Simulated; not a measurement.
# Rh: the γ surface of a lattice plane, part 3 of 3

A grid of calculations on Rh (P6_3/mmc, No. 194; 8 atoms in the cell), to see where the energy is lowest and how it rises around there.

DFT LDA, scalar-relativistic, plane waves, PAW.

## (13) Changed: mp_grid.grid [11, 11, 2], chi_scale 0.3, ecutwfc left out

Input file input.yaml:

```yaml
crystal:
  lattice:
    - [-2.6572578341, 0.0, 0.0]
    - [-1.3286289171, -2.3012527888, 0.0]
    - [-2.2143815285, -1.5341685258, 17.333762874]
  atoms:
    - { symbol: Rh, position: [0.71875, 0.625, 0.5625] }
    - { symbol: Rh, position: [0.96875, 0.9583333333, 0.0625] }
    - { symbol: Rh, position: [-0.0104166667, -0.125, 0.6875] }
    - { symbol: Rh, position: [0.2395833333, 0.2083333333, 0.1875] }
    - { symbol: Rh, position: [0.59375, 0.4583333333, 0.8125] }
    - { symbol: Rh, position: [0.84375, 0.7916666667, 0.3125] }
    - { symbol: Rh, position: [0.1979166667, 0.0416666667, 0.9375] }
    - { symbol: Rh, position: [0.4479166667, 0.375, 0.4375] }
kpoints:
  mp_grid: { grid: [11, 11, 2] }
hamiltonian:
  xc: lda
  pseudopotentials: { kind: paw, paw: { folder: soft_1 } }
scf:
  occupations: { method: gaussian, width: 0.15 }
  initial_density: { chi_scale: 0.3 }
output:
  forces: true
  eigenvalues: true
  stress: true
```

On the command line:

```console
$ dft run input.yaml --threads 4 --pin off --max-ram 8192MiB --backend cpu --events-out ev --progress --plain --runs-dir out
```

Log, cut to the lines that bear on the results:

```text
Warning: <dir> the record states the generating functional pbe (its physics header spells it `PBE`), which answers neither for hamiltonian.xc's functional nor for the lda family's — results may be inconsistent (PPs are generated against a specific XC)
Warning: RAYON_NUM_THREADS=4 ignored (pool sized by the plan → 4); use --threads N
[...]
Pseudopotentials: kind: paw
Pseudopotential: Rh, paw, valence charge 17, recommended cutoff 420 eV (normal), <dir>
Functional definition: SPW92
[...]
Crystal: 8 atoms, lattice volume = 105.996 Å³
Basis set: ecut = 420 eV, 2119 PW (Γ)
[...]
  atom   2  Rh     0.20209376     0.02069770     3.55236631
  atom   3  Rh    -0.03510379    -0.00583748    -0.09031185
  atom   4  Rh     0.19038004    -0.00916127     0.03172605
  atom   5  Rh    -0.09235030    -0.01200329     0.19477351
  atom   6  Rh    -0.05365823    -0.01377170    -0.02569827
  atom   7  Rh    -0.21632532     0.01291445    -3.60977622
  atom   8  Rh     0.02209820    -0.00073832    -0.02418016
[...]
--- Stress (GPa, compression-positive) ---
        1.614810       0.009606       2.058052
        0.009606       1.072312      -0.104171
        2.058053      -0.104172      10.827630
  P = ⅓ Tr σ = 4.5049 GPa (45.049 kbar)
--- Band table (eV; the first three rows and the last of 122) ---
[...]
```

Run time: 44 s. Hardware: 4 threads of Arm Neoverse N1, shared host; peak memory 0.93 GiB.

```csv
run,ending,energy change,pressure (GPa),gap (eV),force (eV/Å),cycles,time
step 12,converged,0,4.4,0.00,3.63,8,2.6 min
variant,converged,+3.2 meV/atom,4.5,0.00,3.62,8,44 s
```

Changing the k-point mesh and start moves the energy by +3.2 meV/atom. Sampling errors of the energy have no fixed sign. Mixing and thresholds change the path, not the converged energy, so the shift is the mesh's. Cost: 44 s against 2.6 min. The variant is not converged in its settings.

## (14) The run at (2/6, 5/6) of the map's two axes

Input file input.yaml:

```yaml
crystal:
  lattice:
    - [-2.6572578341, 0.0, 0.0]
    - [-1.3286289171, -2.3012527888, 0.0]
    - [-1.9929433756, -1.9177106573, 17.333762874]
  atoms:
    - { symbol: Rh, position: [0.8125, 0.53125, 0.5625] }
    - { symbol: Rh, position: [0.9791666667, 0.9479166667, 0.0625] }
    - { symbol: Rh, position: [0.1041666667, -0.2395833333, 0.6875] }
    - { symbol: Rh, position: [0.2708333333, 0.1770833333, 0.1875] }
    - { symbol: Rh, position: [0.7291666667, 0.3229166667, 0.8125] }
    - { symbol: Rh, position: [0.8958333333, 0.7395833333, 0.3125] }
    - { symbol: Rh, position: [0.3541666667, -0.1145833333, 0.9375] }
    - { symbol: Rh, position: [0.5208333333, 0.3020833333, 0.4375] }
basis:
  ecutwfc: 420
kpoints:
  mp_grid: { grid: [17, 17, 3] }
hamiltonian:
  xc: lda
  pseudopotentials: { kind: paw, paw: { folder: soft_1 } }
scf:
  occupations: { method: gaussian, width: 0.15 }
output:
  forces: true
  stress: true
  eigenvalues: true
```

On the command line:

```console
$ dft run input.yaml --threads 4 --pin off --max-ram 8192MiB --backend cpu --events-out ev --progress --plain --runs-dir out
```

Log, cut to the lines that bear on the results:

```text
Warning: <dir> the record states the generating functional pbe (its physics header spells it `PBE`), which answers neither for hamiltonian.xc's functional nor for the lda family's — results may be inconsistent (PPs are generated against a specific XC)
Warning: crystal.symmetry: narrowed to the stabiliser of the k-point mesh — unitary ops 2 → 1; excluded 1 operation that carries a point of the 17×17×3 mesh (shift [0, 0, 0]) off the mesh (the run samples exactly the mesh kpoints.mp_grid names, as under crystal.symmetry.detect: false, and [...]
Warning: RAYON_NUM_THREADS=4 ignored (pool sized by the plan → 4); use --threads N
[...]
[... 1 set-up line as earlier in the session ...]
[...]
Fermi energy:    23.205842 eV
[...]
--- Forces (eV/Å), atoms counted from 1 ---
  atom   1  Rh    -0.01527766     0.00807292    -0.01744879
  atom   2  Rh     0.69369515    -0.40021727     2.26095412
  atom   3  Rh    -0.02995226     0.01839067    -0.02708859
  atom   4  Rh     0.18434723    -0.10725534     0.08257841
  atom   5  Rh    -0.02485236     0.01257893     0.14852779
  atom   6  Rh    -0.01815209     0.01034843    -0.07259664
  atom   7  Rh    -0.79553314     0.46056558    -2.37995904
  atom   8  Rh     0.00572507    -0.00248397     0.00503221
[...]
--- Stress (GPa, compression-positive) ---
        1.085270      -0.670264       3.749640
       -0.670264       0.318874      -2.157690
        3.749641      -2.157690       7.142956
  P = ⅓ Tr σ = 2.8490 GPa (28.490 kbar)
--- Band table (eV; the first three rows and the last of 434) ---
[...]
```

Wall time 2.6 min (4 threads of Arm Neoverse N1, shared host); peak memory 2.5 GiB.

Energy on the map's scale: 95 meV/Å².

## (15) Variant: mp_grid.grid [14, 14, 2], ecutwfc left out

input.yaml: that of step 14 with these lines changed.

```diff
@@ -14,6 +14,4 @@
     - { symbol: Rh, position: [0.5208333333, 0.3020833333, 0.4375] }
-basis:
-  ecutwfc: 420
 kpoints:
-  mp_grid: { grid: [17, 17, 3] }
+  mp_grid: { grid: [14, 14, 2] }
 hamiltonian:
@@ -25,3 +23,3 @@
   forces: true
+  eigenvalues: true
   stress: true
-  eigenvalues: true
```

On the command line:

```console
$ dft run input.yaml --threads 4 --pin off --max-ram 8192MiB --backend cpu --events-out ev --progress --plain --runs-dir out
```

Log, cut to the lines that bear on the results:

```text
Warning: <dir> the record states the generating functional pbe (its physics header spells it `PBE`), which answers neither for hamiltonian.xc's functional nor for the lda family's — results may be inconsistent (PPs are generated against a specific XC)
Warning: crystal.symmetry: narrowed to the stabiliser of the k-point mesh — unitary ops 2 → 1; excluded 1 operation that carries a point of the 14×14×2 mesh (shift [0, 0, 0]) off the mesh (the run samples exactly the mesh kpoints.mp_grid names, as under crystal.symmetry.detect: false, and [...]
Warning: RAYON_NUM_THREADS=4 ignored (pool sized by the plan → 4); use --threads N
[...]
[... 1 set-up line as earlier in the session ...]
[...]
Fermi energy:    23.207004 eV
[...]
--- Forces (eV/Å), atoms counted from 1 ---
  atom   1  Rh    -0.02143835     0.00654986    -0.02110088
  atom   2  Rh     0.68534858    -0.39289503     2.26522550
  atom   3  Rh    -0.02686474     0.01839211    -0.02704206
  atom   4  Rh     0.19036073    -0.10947255     0.07813651
  atom   5  Rh    -0.02948792     0.01557440     0.14673126
  atom   6  Rh    -0.02489945     0.01148362    -0.07232725
  atom   7  Rh    -0.78744517     0.45288083    -2.37686248
  atom   8  Rh     0.01442602    -0.00251322     0.00723921
[...]
--- Stress (GPa, compression-positive) ---
        1.268195      -0.674648       3.721632
       -0.674648       0.473871      -2.146307
        3.721632      -2.146307       6.924599
  P = ⅓ Tr σ = 2.8889 GPa (28.889 kbar)
--- Band table (eV; the first three rows and the last of 200) ---
[...]
```

It took 77 s on 4 threads of Arm Neoverse N1, shared host; peak memory 1.3 GiB.

```csv
run,ending,energy change,pressure (GPa),gap (eV),force (eV/Å),cycles,time
step 14,converged,0,2.8,0.00,2.55,9,2.6 min
variant,converged,+1.1 meV/atom,2.9,0.00,2.54,9,77 s
```

Changing the k-point mesh moves the energy by +1.1 meV/atom. The energy is not variational in the mesh, so the sign tells nothing. Cost: 77 s against 2.6 min.

## (16) Point (0/6, 3/6) of the map's two axes

Input file input.yaml:

```yaml
crystal:
  lattice:
    - [-2.6572578341, 0.0, 0.0]
    - [-1.3286289171, -2.3012527888, 0.0]
    - [-0.6643144585, -1.1506263944, 17.333762874]
  atoms:
    - { symbol: Rh, position: [1.0, 0.71875, 0.5625] }
    - { symbol: Rh, position: [1.0, 0.96875, 0.0625] }
    - { symbol: Rh, position: [0.3333333333, -0.0104166667, 0.6875] }
    - { symbol: Rh, position: [0.3333333333, 0.2395833333, 0.1875] }
    - { symbol: Rh, position: [1.0, 0.59375, 0.8125] }
    - { symbol: Rh, position: [1.0, 0.84375, 0.3125] }
    - { symbol: Rh, position: [0.6666666667, 0.1979166667, 0.9375] }
    - { symbol: Rh, position: [0.6666666667, 0.4479166667, 0.4375] }
basis:
  ecutwfc: 420
kpoints:
  mp_grid: { grid: [17, 17, 3] }
hamiltonian:
  xc: lda
  pseudopotentials: { kind: paw, paw: { folder: soft_1 } }
scf:
  occupations: { method: gaussian, width: 0.15 }
output:
  forces: true
  stress: true
  eigenvalues: true
```

On the command line:

```console
$ dft run input.yaml --threads 4 --pin off --max-ram 8192MiB --backend cpu --events-out ev --progress --plain --runs-dir out
```

Log, cut to the lines that bear on the results:

```text
[...]
SCF converged after 9 iterations
Free energy (F): -50228.810443 eV
[...]
E sigma→0 (E₀):  -50228.749372 eV
Entropy (-TS):   -0.122142 eV (-15.268 meV/atom)
Fermi energy:    23.205590 eV
[...]
--- Forces (eV/Å), atoms counted from 1 ---
  atom   1  Rh     0.00820238    -0.00675645    -0.02009338
  atom   2  Rh    -0.78780113     0.45475491     2.27409015
  atom   3  Rh     0.05263318    -0.02856363    -0.01922122
[...]
  atom   5  Rh     0.09316891    -0.05544410     0.12597328
  atom   6  Rh     0.06451372    -0.03793758    -0.07160284
  atom   7  Rh     0.70890914    -0.40835941    -2.36097091
  atom   8  Rh    -0.00823288     0.00635865    -0.00050991
[...]
--- Stress (GPa, compression-positive) ---
        1.142102      -0.773986      -3.404055
       -0.773986       0.245714       1.960651
       -3.404055       1.960651       7.202704
  P = ⅓ Tr σ = 2.8635 GPa (28.635 kbar)
--- Band table (eV; the first three rows and the last of 434) ---
[...]
```

Run time: 2.6 min. Hardware: 4 threads of Arm Neoverse N1, shared host; peak memory 2.4 GiB.

Energy on the map's scale: 96 meV/Å².

## (17) Grid point (1/6, 1/6) of the map's two axes

Input file input.yaml:

```yaml
crystal:
  lattice:
    - [-2.6572578341, 0.0, 0.0]
    - [-1.3286289171, -2.3012527888, 0.0]
    - [-0.6643144585, -0.3835421315, 17.333762874]
  atoms:
    - { symbol: Rh, position: [0.90625, 0.90625, 0.5625] }
    - { symbol: Rh, position: [0.9895833333, 0.9895833333, 0.0625] }
    - { symbol: Rh, position: [0.21875, 0.21875, 0.6875] }
    - { symbol: Rh, position: [0.3020833333, 0.3020833333, 0.1875] }
    - { symbol: Rh, position: [0.8645833333, 0.8645833333, 0.8125] }
    - { symbol: Rh, position: [0.9479166667, 0.9479166667, 0.3125] }
    - { symbol: Rh, position: [0.5104166667, 0.5104166667, 0.9375] }
    - { symbol: Rh, position: [0.59375, 0.59375, 0.4375] }
basis:
  ecutwfc: 420
kpoints:
  mp_grid: { grid: [17, 17, 3] }
hamiltonian:
  xc: lda
  pseudopotentials: { kind: paw, paw: { folder: soft_1 } }
scf:
  occupations: { method: gaussian, width: 0.15 }
output:
  forces: true
  stress: true
  eigenvalues: true
  write_density: true
  write_potential: true
  elf: true
  volumetric_format: npy
```

On the command line:

```console
$ dft run input.yaml --threads 4 --pin off --max-ram 8192MiB --backend cpu --events-out ev --progress --plain --runs-dir out
```

Log, cut to the lines that bear on the results:

```text
[...]
SCF converged after 9 iterations
Free energy (F): -50229.187507 eV
[...]
E sigma→0 (E₀):  -50229.127330 eV
Entropy (-TS):   -0.120354 eV (-15.044 meV/atom)
Fermi energy:    23.195480 eV
[...]
--- Forces (eV/Å), atoms counted from 1 ---
  atom   1  Rh     0.01775299     0.01024970     0.01075928
  atom   2  Rh    -0.11146762    -0.06435586     0.68102966
  atom   3  Rh     0.03790815     0.02188628    -0.01506555
[...]
  atom   5  Rh     0.07547645     0.04357635     0.05269790
  atom   6  Rh    -0.00946306    -0.00546350    -0.05438507
  atom   7  Rh    -0.12714884    -0.07340941    -0.78215045
  atom   8  Rh     0.01044452     0.00603015    -0.00838611
[...]
--- Stress (GPa, compression-positive) ---
        0.016614      -0.288293       0.056560
       -0.288293       0.349506       0.032655
        0.056560       0.032655       2.467211
  P = ⅓ Tr σ = 0.9444 GPa (9.444 kbar)
--- Band table (eV; the first three rows and the last of 234) ---
[...]
```

It took 2 min on 4 threads of Arm Neoverse N1, shared host; peak memory 1.5 GiB.

Axes a, b and c in the maps are those of this run's conventional cell (a, b, c = 4.603, 2.657, 17.351 Å).

Density in a lattice plane of the grid's cell (edges 4.60 and 17.35 Å, at 0.000 of the third edge), which holds Rh.

Ten even steps from '0' (0.18 e/Å³) to '9' (12.58 e/Å³):
```
001910
000300
030000
390000
000000
000048
000012
120000
560000
000000
007500
002100
210000
840000
000000
000093
000030
300000
910001
000000
```
Columns run along the first of these edges and rows up along the second, over one cell in 6 and 20 even steps from the bottom left corner. Atoms in the plane (fractional): Rh at (0.09, 0.56), Rh at (0.01, 0.06), Rh at (0.78, 0.69), Rh at (0.70, 0.19), Rh at (0.14, 0.81), Rh at (0.05, 0.31), Rh at (0.49, 0.94), Rh at (0.41, 0.44).

ELF in the same plane.

Ten even steps from '0' (0.19) to '9' (0.74):
```
115931
112610
260100
692111
100000
011079
010045
450011
890110
000000
109801
105400
531100
980110
000001
111196
110062
620111
941113
000000
```
Columns run along the first of these edges and rows up along the second, over one cell in 6 and 20 even steps from the bottom left corner. Atoms in the plane (fractional): Rh at (0.09, 0.56), Rh at (0.01, 0.06), Rh at (0.78, 0.69), Rh at (0.70, 0.19), Rh at (0.14, 0.81), Rh at (0.05, 0.31), Rh at (0.49, 0.94), Rh at (0.41, 0.44).

Both are smooth fields of the valence electrons: close to the nuclei they are not physical.

That is 34 meV/Å² from the zero.

## (18) The map

10 points were computed, 26 more follow by symmetry. Energies in meV/Å², from the perfect crystal:

| slide along a2 ↓, slide along a1 → | 0/6 | 1/6 | 2/6 | 3/6 | 4/6 | 5/6 |
| --- | --- | --- | --- | --- | --- | --- |
| 5/6 | 30 | 30 | 95 | 131 | 131 | 95 |
| 4/6 | 78 | 34 | 78 | 131 | 142 | 131 |
| 3/6 | 96 | 31 | 31 | 96 | 131 | 131 |
| 2/6 | 78 | 31 | 1 | 31 | 78 | 95 |
| 1/6 | 30 | 34 | 31 | 31 | 34 | 30 |
| 0/6 | 0 | 30 | 78 | 96 | 78 | 30 |

On the same grid, largest force on an atom (eV/Å):

```csv
"slide along a2 ↓, slide along a1 →",0/6,1/6,2/6,3/6,4/6,5/6
5/6,1.07,1.07,2.55,3.63,3.63,2.55
4/6,2.08,0.80,2.08,3.63,4.24,3.63
3/6,2.50,1.00,1.00,2.50,3.63,3.63
2/6,2.08,1.00,0.19,1.00,2.08,2.55
1/6,1.07,0.80,1.00,1.00,0.80,1.07
0/6,0.00,1.07,2.08,2.50,2.08,1.07
```

On the same grid, pressure (GPa):

```tsv
slide along a2 ↓, slide along a1 →	0/6	1/6	2/6	3/6	4/6	5/6
5/6	0.85	0.85	2.85	4.39	4.39	2.85
4/6	2.25	0.94	2.25	4.39	5.17	4.39
3/6	2.86	0.87	0.87	2.86	4.39	4.39
2/6	2.25	0.87	0.09	0.87	2.25	2.85
1/6	0.85	0.94	0.87	0.87	0.94	0.85
0/6	0.06	0.85	2.25	2.86	2.25	0.85
```

Energy (meV/Å²) at eleven even steps along the easiest path on the interpolated surface, from (0/6, 0/6) of the map's two axes: 0, 3, 9, 22, 29, 34, 32, 27, 15, 7, 1.

## (19) Outcome

What follows sums up all 3 parts. Changes of volume or cell count from the first structure of part 1.

| quantity | value |
| --- | --- |
| relaxed cell | a = 2.657 Å, b = 2.657 Å, c = 8.667 Å, α = 90.00°, β = 90.00°, γ = 120.00° |
| space group (0.01 Å) | P6_3/mmc (No. 194) |
| volume | 13.25 Å³/atom |
| lowest point | (0/6, 0/6) of the map's two axes, 0 meV/Å² |
| highest computed point | (4/6, 4/6) of the map's two axes, 142 meV/Å² above the lowest |
| largest force on an atom (eV/Å) | 0.00 at (0/6, 0/6) of the map's two axes to 4.24 at (4/6, 4/6) of the map's two axes; 0.00 at the lowest point |
| pressure (GPa) | 0.06 at (0/6, 0/6) of the map's two axes to 5.17 at (4/6, 4/6) of the map's two axes; 0.06 at the lowest point |
| time for all points | 21 min on 4 threads, shared host |
| step 9, run with mp_grid.grid [8, 8, 2], accuracy medium, ecutwfc left out (against step 8) | +13.8 meV/atom; the pressure goes from 5.2 to 5.5 GPa |
| step 13, run with mp_grid.grid [11, 11, 2], chi_scale 0.3, ecutwfc left out (against step 12) | +3.2 meV/atom |
| step 15, run with mp_grid.grid [14, 14, 2], ecutwfc left out (against step 14) | +1.1 meV/atom |

In words: The cell shrank by 4.0 % in volume on relaxing. The lowest computed point is at (0/6, 0/6) of the map's two axes, which is the perfect crystal itself. A higher local minimum lies near (2/6, 2/6) of the map's two axes (1.2 meV/Å² above the lowest at that grid point). These are metastable stacking faults of the rigid slide. The highest computed point, (4/6, 4/6) of the map's two axes, lies 142 meV/Å² above the lowest. On the interpolated surface the easiest way out of the lowest well to the well at (2/6, 2/6) of the map's two axes passes a barrier of about 34 meV/Å². With the other coordinates free, the energies away from the reference would be the same or lower.
